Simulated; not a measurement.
# SrAg4Sb2: relaxation and properties, part 2 of 3

The task, for SrAg4Sb2: find the equilibrium cell and see whether it has a gap, which orbitals make up the states near it and how charge is shared.

DFT PBEsol, scalar-relativistic, plane waves, PAW.

## Step 3: Full relaxation

Contents of input.yaml:

```yaml
crystal:
  lattice:
    - [2.3702, 1.368435608, 8.343]
    - [-2.3702, 1.368435608, 8.343]
    - [0.0, -2.7368712161, 8.343]
  atoms:
    - { symbol: Sr, position: [0.0, 0.0, 0.0] }
    - { symbol: Ag, position: [0.14193, 0.14193, 0.14193] }
    - { symbol: Ag, position: [0.85807, 0.85807, 0.85807] }
    - { symbol: Ag, position: [0.43502, 0.43502, 0.43502] }
    - { symbol: Ag, position: [0.56498, 0.56498, 0.56498] }
    - { symbol: Sb, position: [0.254571, 0.254571, 0.254571] }
    - { symbol: Sb, position: [0.745429, 0.745429, 0.745429] }
basis:
  ecutwfc: 420
kpoints:
  mp_grid: { grid: [9, 9, 9] }
hamiltonian:
  xc: pbesol
scf:
  occupations: { method: gaussian, width: 0.1 }
output:
  forces: true
  stress: true
  eigenvalues: true
relax:
  adjacent_minimum: "off"
  f_tol: 0.005
  max_steps: 80
  cell: { stress_tol: 0.05 }
```

The run is started by

```
$ dft run input.yaml --threads 2 --pin off --max-ram 5120MiB --backend cpu --events-out ev --progress --plain --runs-dir out
```

Log:

```text
Warning: RAYON_NUM_THREADS=2 ignored (pool sized by the plan → 2); use --threads N
basis.fft_grid_basis auto: the FFT boxes are laid along the combinations [[1, 0, -1], [0, 1, -1], [0, 0, 1]] of the cell's own vectors, 4.740, 4.740 and 8.780 Å long. The dense box has 32×32×60 points. Along the cell's own vectors, as sized, it would have 60×60×60, 3.52 times as many. Of the 12 symmetry operations that the crystal satisfies within crystal.symmetry.tolerance (time reversal apart; of a slab, those that keep its plane) the dense box along the cell's own vectors carries 12, and the one as laid loses 8 of those. basis.fft_grid_basis: typed keeps the cell's own vectors: state it where this run's energies or levels are differenced outside the engine with another run's, or held beside a run that keeps those vectors.
Engine: dft, x86_64-unknown-linux-gnu
Pseudopotentials: kind: paw
Pseudopotential: Sr, paw, valence charge 10, recommended cutoff 420 eV (normal), Sr.paw
Pseudopotential: Ag, paw, valence charge 19, recommended cutoff 420 eV (normal), Ag.paw
Pseudopotential: Sb, paw, valence charge 15, recommended cutoff 420 eV (normal), Sb.paw
Functional definition: PBEsol
  exchange = pbesol_x
  correlation = pbesol_c
Crystal: 7 atoms, lattice volume = 162.361 Å³
Basis set: ecut = 420 eV, 3165 PW (Γ), FFT grids on a1−a3, a2−a3, a3, exchange–correlation on 64×64×120 points (8 copies of the dense FFT grid, shifted against one another)
Bands: 70, of which v1, the nominal top of the filled ones, is band 58 counted from 1 (57 counted from 0)
Symmetry: 12 space group operations
Space group: R-3m (ITA 166), of the structure as read, at distance tolerance 5.5e-5 Å
k-points: 85 of 729
Non-local potential: Sr, projectors of the file, l = 0: 3, l = 1: 2, l = 2: 2
Non-local potential: Ag, projectors of the file, l = 0: 3, l = 1: 2, l = 2: 2, l = 3: 1
Non-local potential: Sb, projectors of the file, l = 0: 2, l = 1: 2, l = 2: 2, l = 3: 2
PAW form: soft (Blöchl's): semilocal exchange-correlation on the pseudo side does not see the compensation charge
PAW frozen core: Sr, regenerated for the run's functional, and the local potential with it (the file was generated under x = pbe(κ = 0.804, μ = 0.2195149727645171), c = pbe(β = 0.06672455060314922))
PAW frozen core: Ag, regenerated for the run's functional, and the local potential with it (the file was generated under x = pbe(κ = 0.804, μ = 0.2195149727645171), c = pbe(β = 0.06672455060314922))
PAW frozen core: Sb, regenerated for the run's functional, and the local potential with it (the file was generated under x = pbe(κ = 0.804, μ = 0.2195149727645171), c = pbe(β = 0.06672455060314922))
PAW one-centre angular grid: Sr, 110 points (default); XC on 64 Gauss nodes
PAW one-centre angular grid: Ag, 590 points (default); XC on 64 Gauss nodes
PAW one-centre angular grid: Sb, 590 points (default); XC on 64 Gauss nodes
Initial density: superposition of atomic densities (neutral atoms: chi_scale 0, normalization atom), corrected by the library's trained network
Initial wavefunctions: pseudopotential atomic-orbital guess
Functional: x = pbesol(κ = 0.804, μ = 0.12345679012345678), c = pbesol(β = 0.046)
SCF iter   1: F=—  HF=-46399.568853 eV  |F-HF|=—  |Δ(HF+E_count)|=         —  Δρ=6.09e-3  dr2=6.28e-2  ethr=1.77e-3  ⟨swp⟩=8.2  Hψ=25887  notcnv=0  defer=44
preconditioner: auto → Kerker (q_TF=auto, 2.580 Å⁻¹)  [metal: Δε(μ)=0.029 eV  Ē_g=9.572 eV  σ=0.100 eV  W_gap=0.16  n_scr=42 (ndim 8)  ℏωp=22.9 eV  f_vac=0.000  D(μ)=1.06/eV (n_scr^D=2)]
SCF iter   2: F=—  HF=-46399.558388 eV  |F-HF|=—  |Δ(HF+E_count)|=   1.05e-2  Δρ=2.13e-3  dr2=1.09e-2  ethr=5.42e-5  ⟨swp⟩=2.0  Hψ=8868  notcnv=0  defer=64
SCF iter   3: F=—  HF=-46399.556457 eV  |F-HF|=—  |Δ(HF+E_count)|=   1.93e-3  Δρ=9.47e-4  dr2=3.73e-3  ethr=9.39e-6  ⟨swp⟩=2.2  Hψ=8971  notcnv=0  defer=64
SCF iter   4: F=—  HF=-46399.555724 eV  |F-HF|=—  |Δ(HF+E_count)|=   7.32e-4  Δρ=2.58e-4  dr2=4.31e-4  ethr=3.21e-6  ⟨swp⟩=2.0  Hψ=5919  notcnv=0  defer=64
SCF iter   5: F=—  HF=-46399.555657 eV  |F-HF|=—  |Δ(HF+E_count)|=   6.75e-5  Δρ=1.32e-4  dr2=5.52e-5  ethr=3.71e-7  ⟨swp⟩=2.0  Hψ=8072  notcnv=0  defer=64
SCF iter   6: F=—  HF=-46399.555637 eV  |F-HF|=—  |Δ(HF+E_count)|=   1.97e-5  Δρ=5.61e-5  dr2=1.40e-5  ethr=4.76e-8  ⟨swp⟩=2.1  Hψ=8861  notcnv=0  defer=64
SCF iter   7: F=—  HF=-46399.555635 eV  |F-HF|=—  |Δ(HF+E_count)|=   1.97e-6  Δρ=2.98e-5  dr2=3.84e-6  ethr=1.20e-8  ⟨swp⟩=2.0  Hψ=7424  notcnv=0  defer=64
SCF iter   8: F=—  HF=-46399.555635 eV  |F-HF|=—  |Δ(HF+E_count)|=   5.60e-7  Δρ=1.10e-5  dr2=5.54e-7  ethr=3.31e-9  ⟨swp⟩=2.0  Hψ=7273  notcnv=0  defer=64
SCF iter   9: F=-46399.555635 eV  HF=-46399.555635 eV  |F-HF|=7.06e-8  |Δ(HF+E_count)|=   6.01e-8  Δρ=3.50e-6  dr2=9.40e-8  ethr=8.62e-11  ⟨swp⟩=9.7  Hψ=29190  notcnv=0
SCF 1 converged in 9 iterations: F = -46399.555635 eV  dr2 = 9.40e-8
relax step   1: F+E_penalty+E_count = -46399.55563456 eV  Δ(F+E_penalty+E_count) = +0.000e0 eV  max|allowed force component| = 5.739e-2 eV/Å  Δτ_max = 0.0000 Å  P = -2.041 GPa  Ω = 162.361 Å³  (9 SCF iters, dr2 threshold 1.00e-7 eV, accepted)
Crystal: 7 atoms, lattice volume = 154.181 Å³
Basis set: ecut = 420 eV, 3051 PW (Γ), FFT grids on a1−a3, a2−a3, a3, exchange–correlation on 64×64×120 points (8 copies of the dense FFT grid, shifted against one another)
Initial density: handed on by an earlier stage of this run
Initial wavefunctions: those handed on with the density
iter 1 solved again at ethr=2.31e-4 eV; its pass at ethr=3.10e-3 eV (dr2=2.68e-1 eV) is discarded
SCF iter   1: F=—  HF=-46399.619978 eV  |F-HF|=—  |Δ(HF+E_count)|=         —  Δρ=6.71e-3  dr2=2.70e-1  ethr=2.31e-4  ⟨swp⟩=1.6  Hψ=25365  notcnv=0
preconditioner: auto → Kerker (q_TF=auto, 2.602 Å⁻¹)  [metal: Δε(μ)=0.011 eV  Ē_g=9.769 eV  σ=0.100 eV  W_gap=0.06  n_scr=42 (ndim 8)  ℏωp=23.5 eV  f_vac=0.000  D(μ)=1.08/eV (n_scr^D=2)]
SCF iter   2: F=—  HF=-46399.589401 eV  |F-HF|=—  |Δ(HF+E_count)|=   3.06e-2  Δρ=2.90e-3  dr2=1.01e-1  ethr=2.31e-4  ⟨swp⟩=1.0  Hψ=5950  notcnv=0
SCF iter   3: F=—  HF=-46399.576923 eV  |F-HF|=—  |Δ(HF+E_count)|=   1.25e-2  Δρ=1.20e-3  dr2=2.57e-2  ethr=8.73e-5  ⟨swp⟩=1.1  Hψ=5959  notcnv=0
SCF iter   4: F=—  HF=-46399.573065 eV  |F-HF|=—  |Δ(HF+E_count)|=   3.86e-3  Δρ=5.44e-4  dr2=1.54e-3  ethr=2.22e-5  ⟨swp⟩=2.0  Hψ=6163  notcnv=0
SCF iter   5: F=—  HF=-46399.572805 eV  |F-HF|=—  |Δ(HF+E_count)|=   2.60e-4  Δρ=2.07e-4  dr2=1.09e-4  ethr=1.32e-6  ⟨swp⟩=1.9  Hψ=7010  notcnv=0  defer=1
SCF iter   6: F=—  HF=-46399.572776 eV  |F-HF|=—  |Δ(HF+E_count)|=   2.90e-5  Δρ=1.24e-4  dr2=2.14e-5  ethr=9.36e-8  ⟨swp⟩=2.0  Hψ=7955  notcnv=0  defer=1
SCF iter   7: F=—  HF=-46399.572771 eV  |F-HF|=—  |Δ(HF+E_count)|=   4.17e-6  Δρ=2.54e-5  dr2=1.04e-6  ethr=1.85e-8  ⟨swp⟩=2.0  Hψ=9946  notcnv=0  defer=1
SCF iter   8: F=-46399.572772 eV  HF=-46399.572772 eV  |F-HF|=5.84e-8  |Δ(HF+E_count)|=   2.76e-7  Δρ=8.48e-6  dr2=1.67e-7  ethr=6.03e-10  ⟨swp⟩=8.5  Hψ=25112  notcnv=0
SCF 2 converged in 8 iterations: F = -46399.572772 eV  dr2 = 1.67e-7
relax step   2: F+E_penalty+E_count = -46399.57277158 eV  Δ(F+E_penalty+E_count) = -1.714e-2 eV  max|allowed force component| = 2.310e-1 eV/Å  Δτ_max = 0.0427 Å  P = +1.814 GPa  Ω = 154.181 Å³  energy of the carried Pulay correction = +1.813e-3 eV  (8 SCF iters, dr2 threshold 7.00e-7 eV, accepted)
Crystal: 7 atoms, lattice volume = 157.336 Å³
Basis set: ecut = 420 eV, 3087 PW (Γ), FFT grids on a1−a3, a2−a3, a3, exchange–correlation on 64×64×120 points (8 copies of the dense FFT grid, shifted against one another)
iter 1 solved again at ethr=3.80e-5 eV; its pass at ethr=3.10e-3 eV (dr2=4.41e-2 eV) is discarded
SCF iter   1: F=—  HF=-46399.601658 eV  |F-HF|=—  |Δ(HF+E_count)|=         —  Δρ=2.81e-3  dr2=4.42e-2  ethr=3.80e-5  ⟨swp⟩=1.5  Hψ=28618  notcnv=0
preconditioner: auto → Kerker (q_TF=auto, 2.593 Å⁻¹)  [metal: Δε(μ)=0.037 eV  Ē_g=9.829 eV  σ=0.100 eV  W_gap=0.21  n_scr=42 (ndim 8)  ℏωp=23.3 eV  f_vac=0.000  D(μ)=1.08/eV (n_scr^D=2)]
SCF iter   2: F=—  HF=-46399.596455 eV  |F-HF|=—  |Δ(HF+E_count)|=   5.20e-3  Δρ=1.22e-3  dr2=1.58e-2  ethr=3.80e-5  ⟨swp⟩=1.0  Hψ=5950  notcnv=0
SCF iter   3: F=—  HF=-46399.594455 eV  |F-HF|=—  |Δ(HF+E_count)|=   2.00e-3  Δρ=4.78e-4  dr2=3.89e-3  ethr=1.36e-5  ⟨swp⟩=1.2  Hψ=5967  notcnv=0
SCF iter   4: F=—  HF=-46399.593903 eV  |F-HF|=—  |Δ(HF+E_count)|=   5.52e-4  Δρ=2.19e-4  dr2=2.68e-4  ethr=3.36e-6  ⟨swp⟩=2.0  Hψ=6179  notcnv=0
SCF iter   5: F=—  HF=-46399.593835 eV  |F-HF|=—  |Δ(HF+E_count)|=   6.82e-5  Δρ=9.05e-5  dr2=2.78e-5  ethr=2.31e-7  ⟨swp⟩=2.1  Hψ=7588  notcnv=0
SCF iter   6: F=—  HF=-46399.593831 eV  |F-HF|=—  |Δ(HF+E_count)|=   3.26e-6  Δρ=5.10e-5  dr2=3.66e-6  ethr=2.40e-8  ⟨swp⟩=2.0  Hψ=7974  notcnv=0
SCF iter   7: F=-46399.593831 eV  HF=-46399.593831 eV  |F-HF|=1.43e-8  |Δ(HF+E_count)|=   7.74e-7  Δρ=1.11e-5  dr2=2.01e-7  ethr=6.03e-10  ⟨swp⟩=7.6  Hψ=26790  notcnv=0
SCF 3 converged in 7 iterations: F = -46399.593831 eV  dr2 = 2.01e-7
relax step   3: F+E_penalty+E_count = -46399.59383051 eV  Δ(F+E_penalty+E_count) = -2.106e-2 eV  max|allowed force component| = 2.457e-2 eV/Å  Δτ_max = 0.0224 Å  P = -0.089 GPa  Ω = 157.336 Å³  energy of the carried Pulay correction = +1.103e-3 eV  (7 SCF iters, dr2 threshold 7.00e-7 eV, accepted)
[... 9 lines left out ...]
relax step   4: F+E_penalty+E_count = -46399.59419399 eV  Δ(F+E_penalty+E_count) = -3.635e-4 eV  max|allowed force component| = 1.394e-2 eV/Å  Δτ_max = 0.0073 Å  P = +0.003 GPa  Ω = 157.223 Å³  energy of the carried Pulay correction = +1.128e-3 eV  (5 SCF iters, dr2 threshold 3.77e-8 eV, accepted)
[... 11 lines left out ...]
relax step   5: F+E_penalty+E_count = -46399.59431511 eV  Δ(F+E_penalty+E_count) = -1.211e-4 eV  max|allowed force component| = 3.339e-3 eV/Å  Δτ_max = 0.0087 Å  P = -0.009 GPa  Ω = 157.256 Å³  energy of the carried Pulay correction = +1.121e-3 eV  (7 SCF iters, dr2 threshold 1.21e-8 eV, accepted)
Initial wavefunctions: pseudopotential atomic-orbital guess (no wavefunctions were taken with the density)
iter 1 solved again at ethr=3.27e-6 eV; its pass at ethr=3.10e-3 eV (dr2=3.79e-3 eV) is discarded
SCF iter   1: F=—  HF=-46399.593100 eV  |F-HF|=—  |Δ(HF+E_count)|=         —  Δρ=5.65e-5  dr2=8.52e-7  ethr=3.27e-6  ⟨swp⟩=3.4  Hψ=39477  notcnv=0
eigensolver tolerance schedule: the retry pair's looser diagonalisation over-reported the residual by 4446.31 of it (diagonalisation noise at an unbounded share of the residual, at the tolerance the schedule requests for it); recorded, not acted on — ethr = c·dr2/N_el stays at c = 1.0e-1
preconditioner: auto → Kerker (q_TF=auto, 2.593 Å⁻¹)  [metal: Δε(μ)=0.050 eV  Ē_g=9.778 eV  σ=0.100 eV  W_gap=0.28  n_scr=42 (ndim 8)  ℏωp=23.3 eV  f_vac=0.000  D(μ)=1.09/eV (n_scr^D=2)]
SCF iter   2: F=—  HF=-46399.593100 eV  |F-HF|=—  |Δ(HF+E_count)|=   3.92e-8  Δρ=2.78e-5  dr2=2.39e-7  ethr=7.35e-10  ⟨swp⟩=3.3  Hψ=14092  notcnv=0
SCF iter   3: F=—  HF=-46399.593100 eV  |F-HF|=—  |Δ(HF+E_count)|=   1.34e-7  Δρ=8.96e-6  dr2=2.66e-8  ethr=2.06e-10  ⟨swp⟩=2.3  Hψ=10908  notcnv=0
SCF iter   4: F=—  HF=-46399.593100 eV  |F-HF|=—  |Δ(HF+E_count)|=   1.43e-8  Δρ=6.18e-7  dr2=8.08e-10  ethr=2.30e-11  ⟨swp⟩=2.6  Hψ=10395  notcnv=0
SCF iter   5: F=—  HF=-46399.593100 eV  |F-HF|=—  |Δ(HF+E_count)|=  9.46e-11  Δρ=3.25e-7  dr2=2.72e-10  ethr=1.00e-12  ⟨swp⟩=2.0  Hψ=10111  notcnv=0
SCF iter   6: F=-46399.593100 eV  HF=-46399.593100 eV  |F-HF|=3.64e-11  |Δ(HF+E_count)|=  4.37e-11  Δρ=8.65e-8  dr2=4.99e-11  ethr=1.00e-12  ⟨swp⟩=4.4  Hψ=21005  notcnv=0
SCF 6 converged in 6 iterations: F = -46399.593100 eV  dr2 = 4.99e-11
relax step   6: F+E_penalty+E_count = -46399.59310019 eV  Δ(F+E_penalty+E_count) = +1.215e-3 eV  max|allowed force component| = 3.282e-3 eV/Å  Δτ_max = 0.0000 Å  P = -0.004 GPa  Ω = 157.256 Å³  stress off target by 2.48e-2 GPa  SCF on the basis re-selected at this cell (its energy is not comparable with the rows above)  (6 SCF iters)
basis re-selected at this cell: Δ(F+E_penalty+E_count) = +1.215e-3 eV, ΔP = +0.005 GPa vs the last step (what re-selecting the basis moved, of the pressure what is left beyond the Pulay correction that the steps carried, after the strain that the cell walked since its last selection, with what the two solves' SCF thresholds leave and, on support functions, any second-order correction that the steps lacked; it is no measure of the basis error at this ecutwfc). This SCF's stress stands 2.48e-2 GPa from its target on what of the cell is left free (relax.cell.stress_tol is 5.00e-2 GPa) and its largest allowed force component is 3.28e-3 eV/Å (relax.f_tol is 5.00e-3 eV/Å): within both
SCF converged after 6 iterations
Free energy (F): -46399.593100 eV
Harris-Foulkes:  -46399.593100 eV  (|F-HF|=3.64e-11)
Internal energy: -46399.587646 eV  (E = F + TS)
E sigma→0 (E₀):  -46399.590373 eV
Entropy (-TS):   -0.005454 eV (-0.779 meV/atom)
Fermi energy:    13.353727 eV
--- Per-component energies (eV) ---
  E_band       = -1545.858407
  E_kinetic    = 2772.988751
  E_local      = -17667.315522  (includes V_loc(G=0)·N_el)
  E_nonlocal   = 1264.903744
  E_hartree    = 8029.558810
  E_xc         = -1182.493881
  E_vxc        = -1293.901667  (∫ρ·V_xc dr)
  E_paw        = -26986.225788  (= ΣΔE_a)
  E_vpaw       = -2681.653311  (= ΣTr[D̂ρ^β])
  E_aug_tail   = 0.001175  (compensation charges beyond the density's cutoff)
  E_ewald      = -12633.093955
  E_core_change = 2.089018  (= ΣΔE_core)
  E_smearing   = -0.005454  (= −TS)
  E_closure    = -0.000000  (closes the sum)
  Σ components = -46399.593100   (vs F -46399.593100, Δ=0.00e0)
--- Forces (eV/Å), atoms counted from 1 ---
  atom   1  Sr     0.00000000     0.00000000     0.00000000
  atom   2  Ag     0.00000000    -0.00000000     0.00328153
  atom   3  Ag    -0.00000000     0.00000000    -0.00328153
  atom   4  Ag     0.00000000    -0.00000000     0.00139623
  atom   5  Ag     0.00000000     0.00000000    -0.00139623
  atom   6  Sb    -0.00000000     0.00000000    -0.00106781
  atom   7  Sb     0.00000000    -0.00000000     0.00106781
  max |Σ_I F_I| component: 9.25e-18 eV/Å
--- Stress (GPa, compression-positive) ---
        0.006590      -0.000000       0.000000
       -0.000000       0.006590       0.000000
        0.000000       0.000000      -0.024771
  P = ⅓ Tr σ = -0.0039 GPa (-0.039 kbar)
--- Band table (eV; the first three rows and the last of 85) ---
  k-point 0: bands = ["-78.9790", "-78.9782", "-78.8317", "-78.8256", "-42.5127", "-42.5127", "-42.5114", "-42.5114", "-42.4437", "-42.4294", "-42.3752", "-42.3660", "-42.3385", "-42.3385", "-42.3019", "-42.3019", "-22.1154", "-15.4430", "-15.4430", "-15.4426", "-15.4426", "-15.4417", "-15.4414", "-15.4262", "-15.4262", "-15.4257", "-15.4257", "-4.2493", "-4.1621", "-4.1621", "2.5371", "3.2888", "7.1966", "7.1966", "7.5968", "7.5968", "7.6541", "7.7521", "7.7521", "7.8813", "7.8813", "8.0318", "8.1134", "8.7208", "8.7208", "8.9728", "9.0113", "9.1268", "9.1268", "9.2981", "9.2981", "9.4979", "9.4979", "12.5203", "12.9734", "12.9734", "13.5237", "13.9347", "13.9347", "14.4792", "14.7983", "15.7204", "15.7204", "16.9930", "16.9930", "17.5363", "17.5363", "17.5626", "17.7149", "18.2819"]
  k-point 1: bands = ["-78.9790", "-78.9782", "-78.8316", "-78.8258", "-42.5131", "-42.5128", "-42.5114", "-42.5111", "-42.4440", "-42.4296", "-42.3750", "-42.3669", "-42.3385", "-42.3368", "-42.3028", "-42.3016", "-22.1150", "-15.4430", "-15.4430", "-15.4428", "-15.4426", "-15.4416", "-15.4413", "-15.4262", "-15.4261", "-15.4258", "-15.4256", "-4.2454", "-4.1743", "-4.1645", "2.6263", "3.3185", "7.1451", "7.2441", "7.4316", "7.5826", "7.6347", "7.7759", "7.8558", "7.9708", "8.0320", "8.0551", "8.1347", "8.6992", "8.7443", "8.9643", "9.0117", "9.1082", "9.1383", "9.2755", "9.3140", "9.3998", "9.4594", "11.9301", "12.6399", "12.8465", "13.1819", "13.5160", "14.3268", "14.6450", "14.8401", "15.8593", "16.1551", "16.1559", "16.7916", "17.7667", "17.9037", "18.1726", "18.2600", "18.3903"]
  k-point 2: bands = ["-78.9790", "-78.9782", "-78.8311", "-78.8263", "-42.5138", "-42.5125", "-42.5114", "-42.5109", "-42.4447", "-42.4301", "-42.3745", "-42.3686", "-42.3386", "-42.3328", "-42.3050", "-42.3007", "-22.1141", "-15.4434", "-15.4431", "-15.4429", "-15.4424", "-15.4412", "-15.4410", "-15.4263", "-15.4259", "-15.4259", "-15.4254", "-4.2357", "-4.2046", "-4.1706", "2.8660", "3.3990", "7.0607", "7.2897", "7.3769", "7.5652", "7.5767", "7.8595", "7.9216", "8.0481", "8.1218", "8.1447", "8.4286", "8.6543", "8.8104", "8.8754", "8.9399", "9.0624", "9.1994", "9.2296", "9.2596", "9.3517", "9.4392", "11.1358", "11.5213", "12.3051", "12.6940", "13.0682", "14.3871", "14.6834", "15.0750", "16.1340", "16.4037", "16.6068", "17.2124", "17.3956", "18.4232", "18.4684", "18.6543", "19.1136"]
  k-point 84: bands = ["-78.9790", "-78.9782", "-78.8316", "-78.8258", "-42.5131", "-42.5128", "-42.5114", "-42.5111", "-42.4440", "-42.4296", "-42.3750", "-42.3669", "-42.3385", "-42.3368", "-42.3028", "-42.3016", "-22.1150", "-15.4431", "-15.4430", "-15.4428", "-15.4425", "-15.4417", "-15.4411", "-15.4263", "-15.4262", "-15.4257", "-15.4255", "-4.2466", "-4.1743", "-4.1645", "2.8862", "3.0151", "7.1150", "7.2180", "7.4763", "7.6052", "7.6881", "7.7367", "7.7803", "7.8650", "7.9669", "8.0509", "8.5687", "8.7294", "8.7432", "8.7858", "9.0811", "9.0902", "9.2705", "9.2763", "9.3818", "9.4396", "9.4535", "11.4929", "12.4135", "12.7866", "12.8933", "13.4346", "14.5406", "14.7916", "15.5019", "15.9211", "16.1953", "16.5933", "16.6217", "17.3590", "17.8881", "18.1514", "18.2705", "18.6100"]
--- Relaxed structure (5 steps of the walk, 5 accepted, 1 SCFs on fresh bases) ---
  F+E_penalty+E_count = -46399.59310019 eV   max|allowed force component| = 3.282e-3 eV/Å   (the final SCF, on the basis selected at the relaxed cell)
  cell:  # Å, volume = 157.2559 Å³
    - [2.3410688665861414, 1.3516167402984138, 8.283003667487163]
    - [-2.3410688665861414, 1.3516167402984138, 8.283003667487163]
    - [3.014170290130864e-34, -2.703233480646469, 8.283003667479065]
  atoms:
    - { symbol: Sr, position: [4.331783820766549e-20, 4.331783820766565e-20, 4.33178382059683e-20] }
    - { symbol: Ag, position: [0.14261214639693204, 0.14261214639693204, 0.14261214639693204] }
    - { symbol: Ag, position: [0.857387853603068, 0.857387853603068, 0.857387853603068] }
    - { symbol: Ag, position: [0.4366625224063968, 0.4366625224063968, 0.4366625224063968] }
    - { symbol: Ag, position: [0.5633374775936032, 0.5633374775936032, 0.5633374775936032] }
    - { symbol: Sb, position: [0.25543558179317977, 0.25543558179317977, 0.25543558179317977] }
    - { symbol: Sb, position: [0.7445644182068202, 0.7445644182068202, 0.7445644182068202] }
```

Wall time 4.4 min (2 threads of AMD EPYC (Zen 3), shared host); peak memory 0.97 GiB.

Relaxation path:

| step | E - E(step 1) (eV/cell) | largest force component (eV/Å) | pressure (GPa) | volume (Å³) |
| --- | --- | --- | --- | --- |
| 1 | 0.0000 | 0.0574 | -2.04 | 162.36 |
| 2 | -0.0171 | 0.2310 | 1.81 | 154.18 |
| 3 | -0.0382 | 0.0246 | -0.09 | 157.34 |
| 4 | -0.0386 | 0.0139 | 0.00 | 157.22 |
| 5 | -0.0387 | 0.0033 | -0.01 | 157.26 |
| 6 | -0.0375 | 0.0033 | 0.00 | 157.26 |

Step 1 is the start. Step 6 repeats the geometry before it on a plane-wave basis chosen anew for that cell, so its energy need not be comparable with the rows above.

Lengths and angles in the start's conventional setting:

|  | before | after | change |
| --- | --- | --- | --- |
| a (Å) | 4.740 | 4.682 | -1.2 % |
| b (Å) | 4.740 | 4.682 | -1.2 % |
| c (Å) | 25.029 | 24.849 | -0.7 % |
| volume (Å³/atom) | 23.19 | 22.47 | -3.1 % |
| shortest distance (Å) | 2.796 | 2.776 | -0.7 % |
| space group (0.01 Å) | R-3m | R-3m | same |

Forces and stress were held to the start's 12 operations: a distortion of lower symmetry was not tested.

[end of part 2 of 3]
